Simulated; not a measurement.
# Te2Mo: slide and opening across a plane, part 3 of 4

How does the energy of Te₂Mo (P-6m2, No. 187; 6 atoms in the cell) change over two coordinates at once? A grid of runs gives the map.

DFT PBE+D3(BJ), scalar-relativistic, plane waves, PAW.

## 4. Relaxing again on a mesh for the new cell

Contents of input.yaml:

```yaml
crystal:
  lattice:
    - [3.4941330841, 0.0, 0.0]
    - [-1.7470665421, 3.0260080151, 0.0]
    - [0.0, 0.0, 7.6700538832]
  atoms:
    - { symbol: Te, position: [0.3333333333, 0.6666666667, 0.7627300582] }
    - { symbol: Te, position: [0.3333333333, 0.6666666667, 0.2372699418] }
    - { symbol: Mo, position: [0.0, 0.0, 0.0] }
basis:
  ecutwfc: 420
kpoints:
  mp_grid: { grid: [9, 9, 4] }
hamiltonian:
  xc: pbe
  dispersion: d3bj
scf:
  occupations: { method: gaussian, width: 0.02 }
output:
  forces: true
  stress: true
  eigenvalues: true
  write_density: true
  write_potential: true
  elf: true
  volumetric_format: npy
relax:
  adjacent_minimum: "off"
  f_tol: 0.005
  max_steps: 80
  cell: { stress_tol: 0.05 }
```

Launch:

```
$ dft run input.yaml --threads 2 --pin off --max-ram 4096MiB --backend cpu --events-out ev --progress --plain --runs-dir out
```

What it wrote, cut to the lines that bear on the results:

```text
Warning: RAYON_NUM_THREADS=2 ignored (pool sized by the plan → 2); use --threads N
[...]
Pseudopotentials: kind: paw
Pseudopotential: Te, paw, valence charge 16, recommended cutoff 420 eV (normal), Te.paw
Pseudopotential: Mo, paw, valence charge 14, recommended cutoff 420 eV (normal), Mo.paw
Functional definition: PBE
[...]
Crystal: 3 atoms, lattice volume = 81.098 Å³
[...]
  cell:  # Å, volume = 80.6639 Å³
    - [3.495158538406116, 2.8876101906174567e-11, 3.644997717577091e-19]
    - [-1.7475792692280652, 3.0268960844993473, -1.8224988588146123e-19]
    - [8.001220395660675e-19, 2.7301902443005605e-33, 7.624561732537014]
  atoms:
    - { symbol: Te, position: [0.33333333333333326, 0.6666666666666666, 0.7614146570439599] }
    - { symbol: Te, position: [0.33333333333333326, 0.6666666666666666, 0.23858534295604011] }
    - { symbol: Mo, position: [3.0814879110195774e-33, -2.8783559898885975e-17, -5.876374689203356e-35] }
```

Wall time 25 s (2 threads of Intel Xeon Platinum 8259CL at 2.50GHz (Skylake/Cascade Lake), shared host); peak memory 0.43 GiB.

Relaxation path:

| step | energy from step 1 (eV/cell) | largest force component (eV/Å) | pressure (GPa) | volume (Å³) |
| --- | --- | --- | --- | --- |
| 1 | 0.0000 | 0.0097 | -0.06 | 81.10 |
| 2 | -0.0004 | 0.0418 | -0.09 | 80.49 |
| 3 | -0.0004 | 0.0133 | -0.02 | 80.73 |
| 4 | -0.0005 | 0.0009 | -0.01 | 80.66 |
| 5 | -0.0004 | 0.0009 | -0.01 | 80.66 |

Step 1 is the start. Step 5 repeats the geometry before it on a plane-wave basis chosen anew for that cell, so its energy need not be comparable with the rows above.

|  | before | after | change |
| --- | --- | --- | --- |
| a (Å) | 3.494 | 3.495 | 0.0 % |
| b (Å) | 3.494 | 3.495 | 0.0 % |
| c (Å) | 7.670 | 7.625 | -0.6 % |
| volume (Å³/atom) | 27.03 | 26.89 | -0.5 % |
| shortest distance (Å) | 2.717 | 2.717 | 0.0 % |
| space group (0.01 Å) | P-6m2 | P-6m2 | same |

Forces and stress were held to the start's 12 operations: a distortion of lower symmetry was not tested.

Density in a lattice plane of the grid's cell (edges 3.50 and 7.62 Å, at 0.667 of the third edge), which holds Te.

Values in e/Å³, 12 rows by 6 columns:
```
 0.29  0.35  0.39  0.35  0.29  0.29
 0.35  1.30  5.43  1.30  0.35  0.18
 0.37  4.01 16.58  4.03  0.37  0.14
 0.20  0.73  1.93  0.73  0.20  0.07
 0.06  0.16  0.23  0.16  0.06  0.03
 0.02  0.05  0.06  0.05  0.02  0.01
 0.06  0.16  0.23  0.16  0.06  0.03
 0.20  0.73  1.93  0.73  0.20  0.07
 0.37  4.01 16.58  4.03  0.37  0.14
 0.35  1.30  5.43  1.30  0.35  0.18
 0.29  0.35  0.39  0.35  0.29  0.29
 0.33  0.19  0.18  0.19  0.33  0.57
```
Columns run along the first of these edges and rows up along the second, over one cell in 6 and 12 even steps from the bottom left corner. Atoms in the plane (fractional): Te at (0.33, 0.76), Te at (0.33, 0.24).

ELF in the same plane.

Values, 12 rows by 6 columns:
```
0.28 0.51 0.45 0.51 0.28 0.14
0.58 0.40 0.16 0.40 0.58 0.24
0.54 0.23 0.21 0.22 0.54 0.22
0.62 0.59 0.42 0.59 0.62 0.11
0.34 0.73 0.77 0.73 0.35 0.04
0.03 0.08 0.10 0.08 0.03 0.01
0.34 0.73 0.77 0.73 0.35 0.04
0.62 0.59 0.42 0.59 0.62 0.11
0.54 0.23 0.21 0.22 0.54 0.22
0.58 0.40 0.16 0.40 0.58 0.24
0.28 0.51 0.45 0.51 0.28 0.14
0.18 0.20 0.17 0.20 0.18 0.30
```
Columns run along the first of these edges and rows up along the second, over one cell in 6 and 12 even steps from the bottom left corner. Atoms in the plane (fractional): Te at (0.33, 0.76), Te at (0.33, 0.24).

Both are smooth fields of the valence electrons: close to the nuclei they are not physical.

Outside the cores ELF peaks at 0.80 beside Te, off the lines to its neighbours, 1.3 Å from Te; 0.64 on the Te–Mo line, 1.2 Å from Te.

## 5. Variant: mp_grid.grid [4, 4, 2]

Contents of input.yaml:

```yaml
crystal:
  lattice:
    - [3.4951585384, 0.0, 0.0]
    - [-1.7475792692, 3.0268960845, 0.0]
    - [0.0, 0.0, 7.6245617325]
  atoms:
    - { symbol: Te, position: [0.3333333333, 0.6666666667, 0.761414657] }
    - { symbol: Te, position: [0.3333333333, 0.6666666667, 0.238585343] }
    - { symbol: Mo, position: [0.0, 0.0, 0.0] }
basis:
  ecutwfc: 420
kpoints:
  mp_grid: { grid: [4, 4, 2] }
hamiltonian:
  xc: pbe
  dispersion: d3bj
scf:
  occupations: { method: gaussian, width: 0.02 }
output:
  forces: true
  eigenvalues: true
  stress: true
```

Launch:

```
$ dft run input.yaml --threads 2 --pin off --max-ram 4096MiB --backend cpu --events-out ev --progress --plain --runs-dir out
```

What it wrote:

```text
Warning: RAYON_NUM_THREADS=2 ignored (pool sized by the plan → 2); use --threads N
[... 9 set-up lines as earlier in the session ...]
Crystal: 3 atoms, lattice volume = 80.664 Å³
Basis set: ecut = 420 eV, 1543 PW (Γ), exchange–correlation on 48×48×108 points (8 copies of the dense FFT grid, shifted against one another)
Bands: 28, of which v1, the nominal top of the filled ones, is band 23 counted from 1 (22 counted from 0)
[... 1 set-up line as earlier in the session ...]
Space group: P-6m2 (ITA 187), of the structure as read, at distance tolerance 4.3e-5 Å
k-points: 8 of 32 (time reversal used)
[... 8 set-up lines as earlier in the session ...]
SCF iter   1: F=—  HF=-18918.195310 eV  |F-HF|=—  |Δ(HF+E_count)|=         —  Δρ=4.42e-3  dr2=1.27e-2  ethr=1.77e-3  ⟨swp⟩=7.4  Hψ=1025  notcnv=0
preconditioner: auto → Resta (q_TF=auto, 2.484 Å⁻¹)  ε∞=6.5  [insulator: Δε(μ)=1.371 eV  Ē_g=7.471 eV  σ=0.020 eV  W_gap=1.00  n_scr=24 (ndim 8)  ℏωp=17.5 eV  f_vac=0.101  D(μ)=0.00/eV (n_scr^D=0)  ε∞_Penn≈6.5]
SCF iter   2: F=—  HF=-18918.198331 eV  |F-HF|=—  |Δ(HF+E_count)|=   3.02e-3  Δρ=2.61e-3  dr2=4.67e-3  ethr=2.76e-5  ⟨swp⟩=2.0  Hψ=388  notcnv=0  defer=8
SCF iter   3: F=—  HF=-18918.199816 eV  |F-HF|=—  |Δ(HF+E_count)|=   1.48e-3  Δρ=8.19e-4  dr2=1.77e-3  ethr=1.02e-5  ⟨swp⟩=2.0  Hψ=320  notcnv=0
automatic band count: iteration 3 solves 27 bands in place of 28: the levels show a gap, and the empty bands left out lie too high to hold charge; the band table lists the bands solved (type scf.n_extra_bands for more)
SCF iter   4: F=—  HF=-18918.199629 eV  |F-HF|=—  |Δ(HF+E_count)|=   1.87e-4  Δρ=3.49e-4  dr2=1.40e-4  ethr=3.86e-6  ⟨swp⟩=2.0  Hψ=252  notcnv=0
SCF iter   5: F=—  HF=-18918.199687 eV  |F-HF|=—  |Δ(HF+E_count)|=   5.77e-5  Δρ=1.12e-4  dr2=3.24e-5  ethr=3.04e-7  ⟨swp⟩=2.0  Hψ=282  notcnv=0
SCF iter   6: F=—  HF=-18918.199704 eV  |F-HF|=—  |Δ(HF+E_count)|=   1.65e-5  Δρ=4.28e-5  dr2=4.56e-6  ethr=7.05e-8  ⟨swp⟩=2.0  Hψ=268  notcnv=0
SCF iter   7: F=—  HF=-18918.199708 eV  |F-HF|=—  |Δ(HF+E_count)|=   4.36e-6  Δρ=1.03e-5  dr2=1.15e-7  ethr=9.91e-9  ⟨swp⟩=2.1  Hψ=275  notcnv=0
SCF iter   8: F=-18918.199709 eV  HF=-18918.199709 eV  |F-HF|=1.69e-8  |Δ(HF+E_count)|=   5.88e-7  Δρ=2.90e-6  dr2=1.22e-8  ethr=2.17e-10  ⟨swp⟩=6.1  Hψ=843  notcnv=0
SCF 1 converged in 8 iterations: F = -18918.199709 eV  dr2 = 1.22e-8
SCF converged after 8 iterations
Free energy (F): -18918.199709 eV
Harris-Foulkes:  -18918.199709 eV  (|F-HF|=1.69e-8)
Internal energy: -18918.199709 eV  (E = F + TS)
E sigma→0 (E₀):  -18918.199709 eV
Fermi energy:    11.657321 eV
--- Per-component energies (eV) ---
  E_band       = -626.097423
  E_kinetic    = 804.998617
  E_local      = -4494.574355  (includes V_loc(G=0)·N_el)
  E_nonlocal   = -476.297432
  E_hartree    = 2441.769238
  E_xc         = -433.054049
  E_vxc        = -438.654298  (∫ρ·V_xc dr)
  E_paw        = -12526.913613  (= ΣΔE_a)
  E_vpaw       = -905.108942  (= ΣTr[D̂ρ^β])
  E_aug_tail   = -0.000346  (compensation charges beyond the density's cutoff)
  E_ewald      = -4232.629158
  E_disp       = -1.498611  (pairwise vdW)
  E_smearing   = -0.000000  (= −TS)
  E_closure    = 0.000000  (closes the sum)
  Σ components = -18918.199709   (vs F -18918.199709, Δ=0.00e0)
--- Forces (eV/Å), atoms counted from 1 ---
  atom   1  Te    -0.00000000    -0.00000000     0.00804142
  atom   2  Te     0.00000000    -0.00000000    -0.00804142
  atom   3  Mo     0.00000000     0.00000000     0.00000000
  max |Σ_I F_I| component: 1.85e-17 eV/Å
--- Stress (GPa, compression-positive) ---
       -0.138959       0.000000       0.000000
        0.000000      -0.138959       0.000000
        0.000000       0.000000       0.122906
  P = ⅓ Tr σ = -0.0517 GPa (-0.517 kbar)
--- Band table (eV; the first three rows and the last of 8) ---
  k-point 0: bands = ["-49.5106", "-25.4071", "-25.4071", "-25.3964", "-25.3964", "-25.3398", "-25.3398", "-25.3289", "-25.3289", "-25.3190", "-25.3090", "-23.6868", "-23.5175", "-23.5175", "-1.6729", "-0.6034", "5.6799", "9.5422", "9.5422", "10.1347", "10.1984", "10.3326", "10.3326", "14.4133", "14.4133", "14.5501", "14.5501"]
  k-point 1: bands = ["-49.5106", "-25.4071", "-25.4071", "-25.3964", "-25.3964", "-25.3394", "-25.3394", "-25.3293", "-25.3293", "-25.3172", "-25.3109", "-23.6868", "-23.5175", "-23.5175", "-1.5544", "-0.7940", "6.3646", "8.4299", "9.5516", "9.5516", "10.3196", "10.3196", "10.9490", "14.2870", "14.2870", "14.6932", "14.6932"]
  k-point 2: bands = ["-49.5056", "-25.4059", "-25.4022", "-25.3946", "-25.3851", "-25.3440", "-25.3426", "-25.3425", "-25.3300", "-25.3143", "-25.3027", "-23.6506", "-23.5918", "-23.5315", "-0.8306", "-0.0184", "6.5051", "7.8649", "8.2921", "9.5046", "10.1343", "10.1902", "10.4209", "12.3544", "13.3117", "13.8163", "14.8265"]
  k-point 7: bands = ["-49.5005", "-25.4118", "-25.3919", "-25.3862", "-25.3816", "-25.3550", "-25.3492", "-25.3371", "-25.3339", "-25.3094", "-25.2984", "-23.6396", "-23.6150", "-23.5714", "0.4883", "0.6539", "6.5090", "6.8387", "8.0088", "8.2679", "8.5211", "9.2531", "10.8726", "12.7862", "12.9168", "13.1689", "14.4899"]
```

Run time: 1.4 s. Hardware: 2 threads of Intel Xeon Platinum 8259CL at 2.50GHz (Skylake/Cascade Lake), shared host; peak memory 0.35 GiB.

```tsv
run	ending	energy change	pressure (GPa)	gap (eV)	force (eV/Å)	cycles	time
step 4	converged	0	0.0	0.97	0.00	-	25 s
variant	converged	-14.3 meV/atom	-0.1	1.35	0.01	8	1.4 s
```

Changing the k-point mesh moves the energy by -14.3 meV/atom, and the gap on the mesh goes from 0.97 to 1.35 eV. The energy is not variational in the mesh, so the sign tells nothing. A gap read on a mesh depends on which points the mesh holds, and a coarse mesh shifts the density too. These settings are too coarse to quote as the system's properties.

## 6. Reference run: the relaxed cell repeated 2 times

Contents of input.yaml:

```yaml
crystal:
  lattice:
    - [-3.4951585384, 0.0, 0.0]
    - [-1.7475792692, -3.0268960845, 0.0]
    - [0.0, 0.0, 15.2491234651]
  atoms:
    - { symbol: Te, position: [0.3333333333, 0.3333333333, 0.3807073285] }
    - { symbol: Te, position: [0.3333333333, 0.3333333333, 0.8807073285] }
    - { symbol: Te, position: [0.3333333333, 0.3333333333, 0.1192926715] }
    - { symbol: Te, position: [0.3333333333, 0.3333333333, 0.6192926715] }
    - { symbol: Mo, position: [0.0, 0.0, 0.5] }
    - { symbol: Mo, position: [0.0, 0.0, 0.0] }
basis:
  ecutwfc: 420
kpoints:
  mp_grid: { grid: [9, 9, 2] }
hamiltonian:
  xc: pbe
  dispersion: d3bj
scf:
  occupations: { method: gaussian, width: 0.05 }
output:
  forces: true
  stress: true
  eigenvalues: true
  write_density: true
  write_potential: true
  elf: true
  volumetric_format: npy
```

Launch:

```
$ dft run input.yaml --threads 2 --pin off --max-ram 4096MiB --backend cpu --events-out ev --progress --plain --runs-dir out
```

What it wrote, cut to the lines that bear on the results:

```text
Warning: RAYON_NUM_THREADS=2 ignored (pool sized by the plan → 2); use --threads N
[...]
[... 4 set-up lines as earlier in the session ...]
[...]
Crystal: 6 atoms, lattice volume = 161.328 Å³
[...]
  atom   3  Te    -0.00000000    -0.00000000    -0.00092548
  atom   4  Te    -0.00000000    -0.00000000    -0.00092548
  atom   5  Mo    -0.00000000     0.00000000     0.00000000
  atom   6  Mo     0.00000000     0.00000000     0.00000000
[...]
--- Stress (GPa, compression-positive) ---
       -0.006261       0.000000      -0.000000
        0.000000      -0.006261      -0.000000
       -0.000000      -0.000000      -0.008376
  P = ⅓ Tr σ = -0.0070 GPa (-0.070 kbar)
--- Band table (eV; the first three rows and the last of 24) ---
[...]
```

It took 12 s on 2 threads of Intel Xeon Platinum 8259CL at 2.50GHz (Skylake/Cascade Lake), shared host; peak memory 0.54 GiB.

Density in a lattice plane of the grid's cell (edges 3.50 and 15.25 Å, at 0.333 of the third edge), which holds Te.

Ten even steps from ' ' (0.01 e/Å³) to '@' (12.54 e/Å³):
```
            
  ::@@::    
  ..++..    
            
            
            
  ..++..    
  ::@@::    
            
            
            
  ::@@::    
  ..++..    
            
            
            
  ..++..    
  ::@@::    
            
            
```
Columns run along the first of these edges and rows up along the second, over one cell in 6 and 20 even steps from the bottom left corner. Atoms in the plane (fractional): Te at (0.33, 0.38), Te at (0.33, 0.88), Te at (0.33, 0.12), Te at (0.33, 0.62).

ELF in the same plane.

Ten even steps from '0' (0.01) to '9' (0.79):
```
465641
730373
751571
599950
001000
599950
751571
730373
465641
222223
465641
730373
751571
599950
001000
599950
751571
730373
465641
222223
```
Columns run along the first of these edges and rows up along the second, over one cell in 6 and 20 even steps from the bottom left corner. Atoms in the plane (fractional): Te at (0.33, 0.38), Te at (0.33, 0.88), Te at (0.33, 0.12), Te at (0.33, 0.62).

Both are smooth fields of the valence electrons: close to the nuclei they are not physical.

Maxima of ELF outside the ion cores: 0.80 beside Te, off the lines to its neighbours, 1.4 Å from Te; 0.64 on the Te–Mo line, 1.2 Å from Te.

## 7. Setting up the map

Rigid slide and opening across a plane, one cut a cell; the plane is (0 0 1) of the conventional cell, and the faces at the cut hold Mo and Te.

- slide along a1 + 0 a2 (3.495 Å): 6 values from 0.000 to 0.833, periodic
- opening across the cut: 5 values from −0.25 to 2.20 Å

Nothing else is relaxed (rigid halves). Energies count from the perfect crystal. Points are written as (first, second).

Below, 8 of the grid's runs; all are launched alike.

## 8. Point (0.000, −0.25 Å)

Contents of input.yaml:

```yaml
crystal:
  lattice:
    - [-3.4951585384, 0.0, 0.0]
    - [-1.7475792692, -3.0268960845, 0.0]
    - [0.0, 0.0, 14.9991234651]
  atoms:
    - { symbol: Te, position: [0.3333333333, 0.3333333333, 0.3264085967] }
    - { symbol: Te, position: [0.3333333333, 0.3333333333, 0.834742417] }
    - { symbol: Te, position: [0.3333333333, 0.3333333333, 0.0606367741] }
    - { symbol: Te, position: [0.3333333333, 0.3333333333, 0.5689705944] }
    - { symbol: Mo, position: [0.0, 0.0, 0.4476895956] }
    - { symbol: Mo, position: [0.0, 0.0, 0.9560234159] }
basis:
  ecutwfc: 420
kpoints:
  mp_grid: { grid: [9, 9, 2] }
hamiltonian:
  xc: pbe
  dispersion: d3bj
scf:
  occupations: { method: gaussian, width: 0.05 }
output:
  forces: true
  stress: true
  eigenvalues: true
  write_density: true
  write_potential: true
  elf: true
  volumetric_format: npy
```

Launch:

```
$ dft run input.yaml --threads 2 --pin off --max-ram 4096MiB --backend cpu --events-out ev --progress --plain --runs-dir out
```

What it wrote, cut to the lines that bear on the results:

```text
Warning: RAYON_NUM_THREADS=2 ignored (pool sized by the plan → 2); use --threads N
[...]
[... 4 set-up lines as earlier in the session ...]
[...]
Crystal: 6 atoms, lattice volume = 158.683 Å³
[...]
  atom   3  Te     0.00000000     0.00000000     4.06860971
  atom   4  Te     0.00000000    -0.00000000    -0.01122800
  atom   5  Mo    -0.00000000     0.00000000     0.03052823
  atom   6  Mo     0.00000000    -0.00000000    -3.62310057
[...]
--- Stress (GPa, compression-positive) ---
        3.337886       0.000000      -0.000000
        0.000000       3.337886      -0.000000
       -0.000000      -0.000000       7.324436
  P = ⅓ Tr σ = 4.6667 GPa (46.667 kbar)
--- Band table (eV; the first three rows and the last of 24) ---
[...]
```

Wall time 13 s (2 threads of Intel Xeon Platinum 8259CL at 2.50GHz (Skylake/Cascade Lake), shared host); peak memory 0.54 GiB.

Density in a lattice plane of the grid's cell (edges 3.50 and 15.00 Å, at 0.333 of the third edge), which holds Te.

Ten even steps from '0' (0.01 e/Å³) to '9' (15.67 e/Å³):
```
000000
000000
029200
003000
000000
000000
000000
014100
018100
000000
000000
000000
016100
016100
000000
000000
000000
002000
029200
000000
```
Columns run along the first of these edges and rows up along the second, over one cell in 6 and 20 even steps from the bottom left corner. Atoms in the plane (fractional): Te at (0.33, 0.33), Te at (0.33, 0.83), Te at (0.33, 0.06), Te at (0.33, 0.57).

ELF in the same plane.

Ten even steps from '0' (0.01) to '9' (0.80):
```
222223
465641
630363
762671
599950
001000
599950
751571
630363
465641
222223
365631
730373
740471
699960
001000
499940
763671
620263
465641
```
Columns run along the first of these edges and rows up along the second, over one cell in 6 and 20 even steps from the bottom left corner. Atoms in the plane (fractional): Te at (0.33, 0.33), Te at (0.33, 0.83), Te at (0.33, 0.06), Te at (0.33, 0.57).

Both are smooth fields of the valence electrons: close to the nuclei they are not physical.

Maxima of ELF outside the ion cores: 0.82 beside Te, off the lines to its neighbours, 1.3 Å from Te; 0.64 on the Te–Mo line, 1.2 Å from Te.

On the map this point reads 44 meV/Å².

## 9. The run at (0.333, 0.40 Å)

Contents of input.yaml:

```yaml
crystal:
  lattice:
    - [-3.4951585384, 0.0, 0.0]
    - [-1.7475792692, -3.0268960845, 0.0]
    - [-1.1650528461, 0.0, 15.6491234651]
  atoms:
    - { symbol: Te, position: [0.2290496897, 0.3333333333, 0.3128509308] }
    - { symbol: Te, position: [0.0666431126, 0.3333333333, 0.8000706622] }
    - { symbol: Te, position: [0.3139606091, 0.3333333333, 0.0581181728] }
    - { symbol: Te, position: [0.1515540319, 0.3333333333, 0.5453379043] }
    - { symbol: Mo, position: [-0.1430314725, 0.0, 0.4290944175] }
    - { symbol: Mo, position: [-0.3054380497, 0.0, 0.916314149] }
basis:
  ecutwfc: 420
kpoints:
  mp_grid: { grid: [9, 9, 2] }
hamiltonian:
  xc: pbe
  dispersion: d3bj
scf:
  occupations: { method: gaussian, width: 0.05 }
output:
  forces: true
  stress: true
  eigenvalues: true
```

Launch:

```
$ dft run input.yaml --threads 2 --pin off --max-ram 4096MiB --backend cpu --events-out ev --progress --plain --runs-dir out
```

What it wrote, cut to the lines that bear on the results:

```text
[...]
SCF converged after 10 iterations
Free energy (F): -37834.725566 eV
[...]
E sigma→0 (E₀):  -37834.723495 eV
Entropy (-TS):   -0.004141 eV (-0.690 meV/atom)
Fermi energy:    11.286355 eV
[...]
--- Forces (eV/Å), atoms counted from 1 ---
  atom   1  Te    -0.00352205     0.00640511    -0.03646759
  atom   2  Te    -0.08778621     0.27994983     0.35650190
  atom   3  Te     0.54534188    -1.07098959     0.82186911
  atom   4  Te     0.00163639    -0.00057225     0.00429399
  atom   5  Mo    -0.00679716     0.00109970     0.00127072
  atom   6  Mo    -0.44888053     0.78410705    -1.14742973
[...]
--- Stress (GPa, compression-positive) ---
       -1.798205       0.222452       1.270407
        0.222452      -1.316442      -2.746528
        1.270407      -2.746528       0.783652
  P = ⅓ Tr σ = -0.7770 GPa (-7.770 kbar)
--- Band table (eV; the first three rows and the last of 82) ---
[...]
```

Wall time 35 s (2 threads of Intel Xeon Platinum 8259CL at 2.50GHz (Skylake/Cascade Lake), shared host); peak memory 0.81 GiB.

On the map this point reads 150 meV/Å².

## 10. Point (0.000, 2.20 Å)

Contents of input.yaml:

```yaml
crystal:
  lattice:
    - [-3.4951585384, 0.0, 0.0]
    - [-1.7475792692, -3.0268960845, 0.0]
    - [0.0, 0.0, 17.4491234651]
  atoms:
    - { symbol: Te, position: [0.3333333333, 0.3333333333, 0.2805781535] }
    - { symbol: Te, position: [0.3333333333, 0.3333333333, 0.7175377376] }
    - { symbol: Te, position: [0.3333333333, 0.3333333333, 0.0521228739] }
    - { symbol: Te, position: [0.3333333333, 0.3333333333, 0.489082458] }
    - { symbol: Mo, position: [0.0, 0.0, 0.3848303057] }
    - { symbol: Mo, position: [0.0, 0.0, 0.8217898899] }
basis:
  ecutwfc: 420
kpoints:
  mp_grid: { grid: [9, 9, 2] }
hamiltonian:
  xc: pbe
  dispersion: d3bj
scf:
  occupations: { method: gaussian, width: 0.05 }
output:
  forces: true
  stress: true
  eigenvalues: true
```

Launch:

```
$ dft run input.yaml --threads 2 --pin off --max-ram 4096MiB --backend cpu --events-out ev --progress --plain --runs-dir out
```

What it wrote, cut to the lines that bear on the results:

```text
[...]
SCF converged after 12 iterations
Free energy (F): -37832.868644 eV
[...]
E sigma→0 (E₀):  -37832.865890 eV
Entropy (-TS):   -0.005507 eV (-0.918 meV/atom)
Fermi energy:    9.291343 eV
[...]
--- Forces (eV/Å), atoms counted from 1 ---
  atom   1  Te    -0.00000000    -0.00000000    -0.09690312
  atom   2  Te    -0.00000000    -0.00000000     0.96222875
  atom   3  Te     0.00000000     0.00000000    -0.55159468
  atom   4  Te     0.00000000    -0.00000000    -0.01626757
  atom   5  Mo    -0.00000000     0.00000000     0.05167493
  atom   6  Mo     0.00000000     0.00000000    -0.34914277
[...]
--- Stress (GPa, compression-positive) ---
       -5.797384       0.000000       0.000000
        0.000000      -5.797384       0.000000
       -0.000000       0.000000      -3.951926
  P = ⅓ Tr σ = -5.1822 GPa (-51.822 kbar)
--- Band table (eV; the first three rows and the last of 24) ---
[...]
```

Wall time 12 s (2 threads of Intel Xeon Platinum 8259CL at 2.50GHz (Skylake/Cascade Lake), shared host); peak memory 0.57 GiB.

That is 326 meV/Å² from the zero.

(Continued in part 4 of 4.)
